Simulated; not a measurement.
# TaN: a line through an energy map

One line of a two-coordinate grid on TaN (P-6m2, No. 187; 8 atoms in the cell): opening across the cut is varied, at slide along a1 + 0 a2 (2.907 Å) = 0.167.

Method: DFT LDA, scalar-relativistic, plane waves, PAW.

1 further run of the same task is left out (set aside as unsound or not needed). Runs told in other sessions of the task aren't counted.

## (1) Starting point

It takes space group P-6m2 (No. 187, hexagonal). The conventional cell has a = 2.907 Å, b = 2.907 Å, c = 2.851 Å, α = 90.00°, β = 90.00°, γ = 120.00°. Ta (site symmetry -6m2) has 6 N at 2.20 Å in its first shell of neighbours. Around N (site symmetry -6m2) lie 6 Ta at 2.20 Å.

Coordinates:

```
CELL_PARAMETERS angstrom
2.90656 0.00000 0.00000
-1.45328 2.51715 0.00000
0.00000 0.00000 2.85144
ATOMIC_POSITIONS crystal
Ta 0.33333 0.66667 0.50000
N 0.00000 0.00000 0.00000
```

It is the result of an earlier relaxation at this level (volume 10.43 Å³/atom; gap on the mesh: none (metal)).

## (2) What is varied

Rigid slide and opening across a plane, one cut a cell; the plane is (1 0 0) of the conventional cell, and the faces at the cut hold Ta and N.

First coordinate, slide along a1 + 0 a2 (2.907 Å): 6 values from 0.000 to 0.833, periodic. Second coordinate, opening across the cut: 5 values from −0.25 to 2.20 Å.

Nothing else is relaxed (rigid halves). Energies count from the perfect crystal. Points are written as (first, second).

## (3) Point (0.167, −0.25 Å)

File input.yaml:

```yaml
crystal:
  lattice:
    - [1.453278144, -2.5171515829, 0.0]
    - [0.0, 0.0, -2.8514389807]
    - [8.7453755369, 4.489777902, 0.0]
  atoms:
    - { symbol: Ta, position: [0.343329367, 0.5, 0.9400237979] }
    - { symbol: Ta, position: [-0.0284879002, 0.5, 0.1709274013] }
    - { symbol: Ta, position: [0.4287845222, 0.5, 0.4272928669] }
    - { symbol: Ta, position: [-0.1139430554, 0.5, 0.6836583324] }
    - { symbol: "N", position: [-0.1424281071, 0.0, 0.8545686427] }
    - { symbol: "N", position: [0.4857546256, 0.0, 0.0854722462] }
    - { symbol: "N", position: [-0.056972952, 0.0, 0.3418377117] }
    - { symbol: "N", position: [0.4002994705, 0.0, 0.5982031772] }
basis:
  ecutwfc: 520.0
kpoints:
  mp_grid: { grid: [15, 15, 5] }
hamiltonian:
  xc: lda
  pseudopotentials: { kind: paw, paw: { folder: soft_1 } }
scf:
  occupations: { method: gaussian, width: 0.15 }
output:
  forces: true
  stress: true
  eigenvalues: true
```

On the command line:

```console
> dft run input.yaml --threads 2 --pin off --max-ram 4096MiB --backend cpu --events-out ev --progress --plain --runs-dir out
```

The log of the run, shortened:

```text
Warning: <dir> the record states the generating functional pbe (its physics header spells it `PBE`), which answers neither for hamiltonian.xc's functional nor for the lda family's — results may be inconsistent (PPs are generated against a specific XC)
[...]
Warning: RAYON_NUM_THREADS=2 ignored (pool sized by the plan → 2); use --threads N
[...]
Pseudopotentials: kind: paw
Pseudopotential: Ta, paw, valence charge 13, recommended cutoff 420 eV (normal), <dir>
Pseudopotential: N, paw, valence charge 5, recommended cutoff 420 eV (normal), <dir>
Functional definition: SPW92
[...]
Crystal: 8 atoms, lattice volume = 81.375 Å³
Basis set: ecut = 520 eV, 2195 PW (Γ)
Bands: 44, of which v1, the nominal top of the filled ones, is band 36 counted from 1 (35 counted from 0)
Symmetry: 2 space group operations
Space group: Pm (ITA 6), of the structure as read, at distance tolerance 4.3e-5 Å
k-points: 304 of 1125 (time reversal used)
[...]
SCF iter   1: F=—  HF=-40238.856185 eV  |F-HF|=—  |Δ(HF+E_count)|=         —  Δρ=5.31e-2  dr2=2.21e0  ethr=3.10e-3  ⟨swp⟩=4.3  Hψ=51207  notcnv=0
[...]
SCF iter   9: F=-40238.493049 eV  HF=-40238.493049 eV  |F-HF|=6.49e-8  |Δ(HF+E_count)|=   3.48e-7  Δρ=9.10e-6  dr2=9.22e-8  ethr=1.39e-10  ⟨swp⟩=11.0  Hψ=64793  notcnv=0
[...]
SCF converged after 9 iterations
Free energy (F): -40238.493049 eV
[...]
E sigma→0 (E₀):  -40238.489445 eV
Entropy (-TS):   -0.007208 eV (-0.901 meV/atom)
Fermi energy:    21.206806 eV
[...]
--- Forces (eV/Å), atoms counted from 1 ---
  atom   1  Ta    -3.45642830    -6.27934903     0.00000000
  atom   2  Ta     2.68712441     4.21791833     0.00000000
  atom   3  Ta    -0.10841402    -0.07789973     0.00000000
  atom   4  Ta    -0.13950252     0.08208013     0.00000000
  atom   5  N     -0.75688124    -0.79305356     0.00000000
  atom   6  N      1.47564851     2.83775131     0.00000000
  atom   7  N      0.29373380     0.02202443     0.00000000
  atom   8  N      0.00474888    -0.00943841     0.00000000
[...]
--- Stress (GPa, compression-positive) ---
       13.206494      18.648716       0.000000
       18.648716      22.499390       0.000000
        0.000000       0.000000       4.379354
  P = ⅓ Tr σ = 13.3617 GPa (133.617 kbar)
--- Band table (eV; the first three rows and the last of 304) ---
[...]
```

Wall time 2.2 min (2 threads of Arm Neoverse N1, shared host); peak memory 1.1 GiB.

Energy on the map's scale: 200 meV/Å².

## (4) The run at (0.167, 0.00 Å)

File input.yaml:

```yaml
crystal:
  lattice:
    - [1.453278144, -2.5171515829, 0.0]
    - [0.0, 0.0, -2.8514389807]
    - [8.9618818879, 4.614777902, 0.0]
  atoms:
    - { symbol: Ta, position: [0.3472194445, 0.5, 0.9166833333] }
    - { symbol: Ta, position: [-0.0277805555, 0.5, 0.1666833333] }
    - { symbol: Ta, position: [0.4305527778, 0.5, 0.4166833333] }
    - { symbol: Ta, position: [-0.1111138889, 0.5, 0.6666833333] }
    - { symbol: "N", position: [-0.1388916667, 0.0, 0.83335] }
    - { symbol: "N", position: [0.4861083333, 0.0, 0.08335] }
    - { symbol: "N", position: [-0.0555583333, 0.0, 0.33335] }
    - { symbol: "N", position: [0.402775, 0.0, 0.58335] }
basis:
  ecutwfc: 520.0
kpoints:
  mp_grid: { grid: [15, 15, 5] }
hamiltonian:
  xc: lda
  pseudopotentials: { kind: paw, paw: { folder: soft_1 } }
scf:
  occupations: { method: gaussian, width: 0.15 }
output:
  forces: true
  stress: true
  eigenvalues: true
```

On the command line:

```console
> dft run input.yaml --threads 2 --pin off --max-ram 4096MiB --backend cpu --events-out ev --progress --plain --runs-dir out
```

The log of the run, shortened:

```text
Warning: <dir> the record states the generating functional pbe (its physics header spells it `PBE`), which answers neither for hamiltonian.xc's functional nor for the lda family's — results may be inconsistent (PPs are generated against a specific XC)
[...]
Warning: RAYON_NUM_THREADS=2 ignored (pool sized by the plan → 2); use --threads N
[...]
[... 4 set-up lines as earlier in the session ...]
[...]
Crystal: 8 atoms, lattice volume = 83.447 Å³
Basis set: ecut = 520 eV, 2261 PW (Γ)
Bands: 44, of which v1, the nominal top of the filled ones, is band 36 counted from 1 (35 counted from 0)
[... 1 set-up line as earlier in the session ...]
Space group: Pm (ITA 6), of the structure as read, at distance tolerance 4.4e-5 Å
k-points: 304 of 1125 (time reversal used)
[...]
SCF iter   1: F=—  HF=-40239.609357 eV  |F-HF|=—  |Δ(HF+E_count)|=         —  Δρ=4.87e-2  dr2=1.18e0  ethr=3.10e-3  ⟨swp⟩=4.3  Hψ=50928  notcnv=0
[...]
SCF iter   9: F=-40239.420312 eV  HF=-40239.420312 eV  |F-HF|=3.57e-8  |Δ(HF+E_count)|=   1.34e-7  Δρ=4.35e-6  dr2=4.27e-8  ethr=1.39e-10  ⟨swp⟩=10.0  Hψ=61426  notcnv=0
[...]
SCF converged after 9 iterations
Free energy (F): -40239.420312 eV
[...]
E sigma→0 (E₀):  -40239.417018 eV
Entropy (-TS):   -0.006587 eV (-0.823 meV/atom)
Fermi energy:    20.593664 eV
[...]
--- Forces (eV/Å), atoms counted from 1 ---
  atom   1  Ta     0.93974106    -2.72736827     0.00000000
  atom   2  Ta    -0.03777667     1.31976633     0.00000000
  atom   3  Ta    -0.07913029    -0.03749887     0.00000000
  atom   4  Ta    -0.09133710     0.06977731     0.00000000
  atom   5  N     -0.10431370    -0.22892401     0.00000000
  atom   6  N     -0.77003509     1.62412295     0.00000000
  atom   7  N      0.10512420    -0.02555886     0.00000000
  atom   8  N      0.03772286     0.00568856     0.00000000
[...]
--- Stress (GPa, compression-positive) ---
       -5.250487       8.426113       0.000000
        8.426113       8.379417       0.000000
        0.000000       0.000000      -1.421779
  P = ⅓ Tr σ = 0.5691 GPa (5.691 kbar)
--- Band table (eV; the first three rows and the last of 304) ---
[...]
```

Wall time 2.2 min (2 threads of Arm Neoverse N1, shared host); peak memory 1.1 GiB.

On the map this point reads 88 meV/Å².

## (5) Point (0.167, 0.40 Å)

File input.yaml:

```yaml
crystal:
  lattice:
    - [1.453278144, -2.5171515829, 0.0]
    - [0.0, 0.0, -2.8514389807]
    - [9.3082920494, 4.814777902, 0.0]
  atoms:
    - { symbol: Ta, position: [0.35305711, 0.5, 0.8816573402] }
    - { symbol: Ta, position: [-0.026719075, 0.5, 0.1603144499] }
    - { symbol: Ta, position: [0.43320632, 0.5, 0.40076208] }
    - { symbol: Ta, position: [-0.106868285, 0.5, 0.6412097101] }
    - { symbol: "N", position: [-0.1335846884, 0.0, 0.8015081302] }
    - { symbol: "N", position: [0.4866391267, 0.0, 0.0801652399] }
    - { symbol: "N", position: [-0.0534354783, 0.0, 0.32061287] }
    - { symbol: "N", position: [0.4064899167, 0.0, 0.5610605001] }
basis:
  ecutwfc: 520.0
kpoints:
  mp_grid: { grid: [15, 15, 5] }
hamiltonian:
  xc: lda
  pseudopotentials: { kind: paw, paw: { folder: soft_1 } }
scf:
  occupations: { method: gaussian, width: 0.15 }
output:
  forces: true
  stress: true
  eigenvalues: true
```

On the command line:

```console
> dft run input.yaml --threads 2 --pin off --max-ram 4096MiB --backend cpu --events-out ev --progress --plain --runs-dir out
```

The log of the run, shortened:

```text
Warning: <dir> the record states the generating functional pbe (its physics header spells it `PBE`), which answers neither for hamiltonian.xc's functional nor for the lda family's — results may be inconsistent (PPs are generated against a specific XC)
[...]
Warning: RAYON_NUM_THREADS=2 ignored (pool sized by the plan → 2); use --threads N
[...]
[... 4 set-up lines as earlier in the session ...]
[...]
Crystal: 8 atoms, lattice volume = 86.762 Å³
Basis set: ecut = 520 eV, 2351 PW (Γ)
Bands: 44, of which v1, the nominal top of the filled ones, is band 36 counted from 1 (35 counted from 0)
[... 2 set-up lines as earlier in the session ...]
k-points: 304 of 1125 (time reversal used)
[...]
SCF iter   1: F=—  HF=-40239.176033 eV  |F-HF|=—  |Δ(HF+E_count)|=         —  Δρ=4.95e-2  dr2=2.22e0  ethr=3.10e-3  ⟨swp⟩=4.3  Hψ=50855  notcnv=0
[...]
SCF iter  10: F=-40238.872692 eV  HF=-40238.872692 eV  |F-HF|=3.86e-8  |Δ(HF+E_count)|=   3.42e-8  Δρ=6.71e-6  dr2=4.58e-8  ethr=1.39e-10  ⟨swp⟩=11.8  Hψ=54932  notcnv=0
[...]
SCF converged after 10 iterations
Free energy (F): -40238.872692 eV
[...]
E sigma→0 (E₀):  -40238.867924 eV
Entropy (-TS):   -0.009536 eV (-1.192 meV/atom)
Fermi energy:    19.748604 eV
[...]
--- Forces (eV/Å), atoms counted from 1 ---
  atom   1  Ta     2.70384213    -0.23056048    -0.00000000
  atom   2  Ta    -2.02648587    -0.69251290     0.00000000
  atom   3  Ta    -0.06069531    -0.02272406     0.00000000
  atom   4  Ta     0.07784814     0.13528619    -0.00000000
  atom   5  N      0.37415436     0.07566410    -0.00000000
  atom   6  N     -1.06885652     0.77821086     0.00000000
  atom   7  N     -0.05533275    -0.07228649     0.00000000
  atom   8  N      0.05555861     0.02894228    -0.00000000
[...]
--- Stress (GPa, compression-positive) ---
      -17.070227       0.257431       0.000000
        0.257431      -3.010776      -0.000000
        0.000000      -0.000000      -3.628037
  P = ⅓ Tr σ = -7.9030 GPa (-79.030 kbar)
--- Band table (eV; the first three rows and the last of 304) ---
[...]
```

Run time: 2.3 min. Hardware: 2 threads of Arm Neoverse N1, shared host; peak memory 1.2 GiB.

Energy on the map's scale: 154 meV/Å².

## (6) Point (0.167, 1.00 Å)

File input.yaml:

```yaml
crystal:
  lattice:
    - [1.453278144, -2.5171515829, 0.0]
    - [0.0, 0.0, -2.8514389807]
    - [9.8279072916, 5.114777902, 0.0]
  atoms:
    - { symbol: Ta, position: [0.3610224971, 0.5, 0.8338650176] }
    - { symbol: Ta, position: [-0.0252707043, 0.5, 0.1516242257] }
    - { symbol: Ta, position: [0.4368270295, 0.5, 0.379037823] }
    - { symbol: Ta, position: [-0.1010752367, 0.5, 0.6064514203] }
    - { symbol: "N", position: [-0.1263434142, 0.0, 0.7580604852] }
    - { symbol: "N", position: [0.4873633844, 0.0, 0.0758196933] }
    - { symbol: "N", position: [-0.0505388818, 0.0, 0.3032332906] }
    - { symbol: "N", position: [0.411558852, 0.0, 0.5306468879] }
basis:
  ecutwfc: 520.0
kpoints:
  mp_grid: { grid: [15, 15, 5] }
hamiltonian:
  xc: lda
  pseudopotentials: { kind: paw, paw: { folder: soft_1 } }
scf:
  occupations: { method: gaussian, width: 0.15 }
output:
  forces: true
  stress: true
  eigenvalues: true
```

On the command line:

```console
> dft run input.yaml --threads 2 --pin off --max-ram 4096MiB --backend cpu --events-out ev --progress --plain --runs-dir out
```

The log of the run, shortened:

```text
Warning: <dir> the record states the generating functional pbe (its physics header spells it `PBE`), which answers neither for hamiltonian.xc's functional nor for the lda family's — results may be inconsistent (PPs are generated against a specific XC)
[...]
Warning: RAYON_NUM_THREADS=2 ignored (pool sized by the plan → 2); use --threads N
[...]
[... 4 set-up lines as earlier in the session ...]
[...]
Crystal: 8 atoms, lattice volume = 91.735 Å³
Basis set: ecut = 520 eV, 2479 PW (Γ)
Bands: 44, of which v1, the nominal top of the filled ones, is band 36 counted from 1 (35 counted from 0)
[... 1 set-up line as earlier in the session ...]
Space group: Pm (ITA 6), of the structure as read, at distance tolerance 4.5e-5 Å
k-points: 304 of 1125 (time reversal used)
[...]
SCF iter   1: F=—  HF=-40238.165385 eV  |F-HF|=—  |Δ(HF+E_count)|=         —  Δρ=5.28e-2  dr2=6.49e0  ethr=3.10e-3  ⟨swp⟩=4.6  Hψ=51376  notcnv=0
[...]
SCF iter  11: F=-40237.332109 eV  HF=-40237.332109 eV  |F-HF|=8.12e-8  |Δ(HF+E_count)|=   7.05e-8  Δρ=6.12e-6  dr2=9.29e-8  ethr=1.39e-10  ⟨swp⟩=14.8  Hψ=60185  notcnv=0
[...]
SCF converged after 11 iterations
Free energy (F): -40237.332109 eV
[...]
E sigma→0 (E₀):  -40237.320194 eV
Entropy (-TS):   -0.023829 eV (-2.979 meV/atom)
Fermi energy:    18.406509 eV
[...]
--- Forces (eV/Å), atoms counted from 1 ---
  atom   1  Ta     1.31116936     0.31345224    -0.00000000
  atom   2  Ta    -2.49411058    -1.40839326     0.00000000
  atom   3  Ta    -0.10690985    -0.03659452     0.00000000
  atom   4  Ta     0.32924845     0.25187566    -0.00000000
  atom   5  N      0.35887984     0.03943143     0.00000000
  atom   6  N      0.63514578     0.86978691     0.00000000
  atom   7  N     -0.10694455    -0.06748901    -0.00000000
  atom   8  N      0.07338017     0.03785242     0.00000000
[...]
--- Stress (GPa, compression-positive) ---
      -14.667681      -0.992737       0.000000
       -0.992737      -8.468793      -0.000000
        0.000000      -0.000000      -6.101347
  P = ⅓ Tr σ = -9.7459 GPa (-97.459 kbar)
--- Band table (eV; the first three rows and the last of 304) ---
[...]
```

Wall time 2.7 min (2 threads of Arm Neoverse N1, shared host); peak memory 1.2 GiB.

Energy on the map's scale: 340 meV/Å².

## (7) Grid point (0.167, 2.20 Å)

File input.yaml:

```yaml
crystal:
  lattice:
    - [1.453278144, -2.5171515829, 0.0]
    - [0.0, 0.0, -2.8514389807]
    - [10.8671377762, 5.7147779019, 0.0]
  atoms:
    - { symbol: Ta, position: [0.3746159729, 0.5, 0.7523041627] }
    - { symbol: Ta, position: [-0.022798961, 0.5, 0.1367937661] }
    - { symbol: Ta, position: [0.4430060169, 0.5, 0.3419638983] }
    - { symbol: Ta, position: [-0.0911890051, 0.5, 0.5471340305] }
    - { symbol: "N", position: [-0.1139856864, 0.0, 0.6839141187] }
    - { symbol: "N", position: [0.4885993797, 0.0, 0.0684037221] }
    - { symbol: "N", position: [-0.0455956424, 0.0, 0.2735738543] }
    - { symbol: "N", position: [0.4202093356, 0.0, 0.4787439865] }
basis:
  ecutwfc: 520.0
kpoints:
  mp_grid: { grid: [15, 15, 5] }
hamiltonian:
  xc: lda
  pseudopotentials: { kind: paw, paw: { folder: soft_1 } }
scf:
  occupations: { method: gaussian, width: 0.15 }
output:
  forces: true
  stress: true
  eigenvalues: true
```

On the command line:

```console
> dft run input.yaml --threads 2 --pin off --max-ram 4096MiB --backend cpu --events-out ev --progress --plain --runs-dir out
```

The log of the run, shortened:

```text
Warning: <dir> the record states the generating functional pbe (its physics header spells it `PBE`), which answers neither for hamiltonian.xc's functional nor for the lda family's — results may be inconsistent (PPs are generated against a specific XC)
[...]
Warning: RAYON_NUM_THREADS=2 ignored (pool sized by the plan → 2); use --threads N
[...]
[... 4 set-up lines as earlier in the session ...]
[...]
Crystal: 8 atoms, lattice volume = 101.681 Å³
Basis set: ecut = 520 eV, 2757 PW (Γ)
Bands: 44, of which v1, the nominal top of the filled ones, is band 36 counted from 1 (35 counted from 0)
[... 1 set-up line as earlier in the session ...]
Space group: Pm (ITA 6), of the structure as read, at distance tolerance 4.7e-5 Å
k-points: 304 of 1125 (time reversal used)
[...]
SCF iter   1: F=—  HF=-40238.368170 eV  |F-HF|=—  |Δ(HF+E_count)|=         —  Δρ=6.51e-2  dr2=4.10e1  ethr=3.10e-3  ⟨swp⟩=6.2  Hψ=54876  notcnv=0
[...]
SCF iter  11: F=-40236.537234 eV  HF=-40236.537234 eV  |F-HF|=8.66e-9  |Δ(HF+E_count)|=   2.03e-8  Δρ=3.69e-6  dr2=2.10e-8  ethr=1.39e-10  ⟨swp⟩=16.1  Hψ=62898  notcnv=0
[...]
SCF converged after 11 iterations
Free energy (F): -40236.537234 eV
[...]
E sigma→0 (E₀):  -40236.519167 eV
Entropy (-TS):   -0.036134 eV (-4.517 meV/atom)
Fermi energy:    15.583674 eV
[...]
--- Forces (eV/Å), atoms counted from 1 ---
  atom   1  Ta     0.11355670     0.05138188     0.00000000
  atom   2  Ta    -2.91852161    -1.71364864    -0.00000000
  atom   3  Ta     0.04590061     0.03653255     0.00000000
  atom   4  Ta     0.26641529     0.15675177     0.00000000
  atom   5  N     -0.12749078    -0.09701953    -0.00000000
  atom   6  N      2.50400728     1.49865665     0.00000000
  atom   7  N      0.02182533     0.01323427     0.00000000
  atom   8  N      0.09432959     0.05412289     0.00000000
[...]
--- Stress (GPa, compression-positive) ---
       -5.691543       4.142780      -0.000000
        4.142780     -10.096403      -0.000000
       -0.000000      -0.000000     -11.185384
  P = ⅓ Tr σ = -8.9911 GPa (-89.911 kbar)
--- Band table (eV; the first three rows and the last of 304) ---
[...]
```

It took 3.3 min on 2 threads of Arm Neoverse N1, shared host; peak memory 1.3 GiB.

That is 436 meV/Å² from the zero.

## (8) Results

| opening across the cut (Å) | step | energy (meV/Å²) | slope (meV/Å² per Å) | pressure (GPa) | largest force on an atom (eV/Å) |
| --- | --- | --- | --- | --- | --- |
| −0.25 | 3 | 200 | −885 | 13.4 | 7.17 |
| 0.00 | 4 | 88 | −104 | 0.6 | 2.88 |
| 0.40 | 5 | 154 | 318 | −7.9 | 2.71 |
| 1.00 | 6 | 340 | 230 | −9.7 | 2.86 |
| 2.20 | 7 | 436 | 16 | −9.0 | 3.38 |

Energies count from the perfect crystal. Slopes come from the forces (and the stress, where the cell changes), not from differences of energies.

**Reading.** Of the points computed the energy is lowest at 0.00 Å, 88 meV/Å² from the zero. The highest point computed, at 2.20 Å, lies 348 meV/Å² above the lowest. This is one cut through a surface in two coordinates; the map's lowest point lies off it. Spin-orbit coupling is left out for Ta.
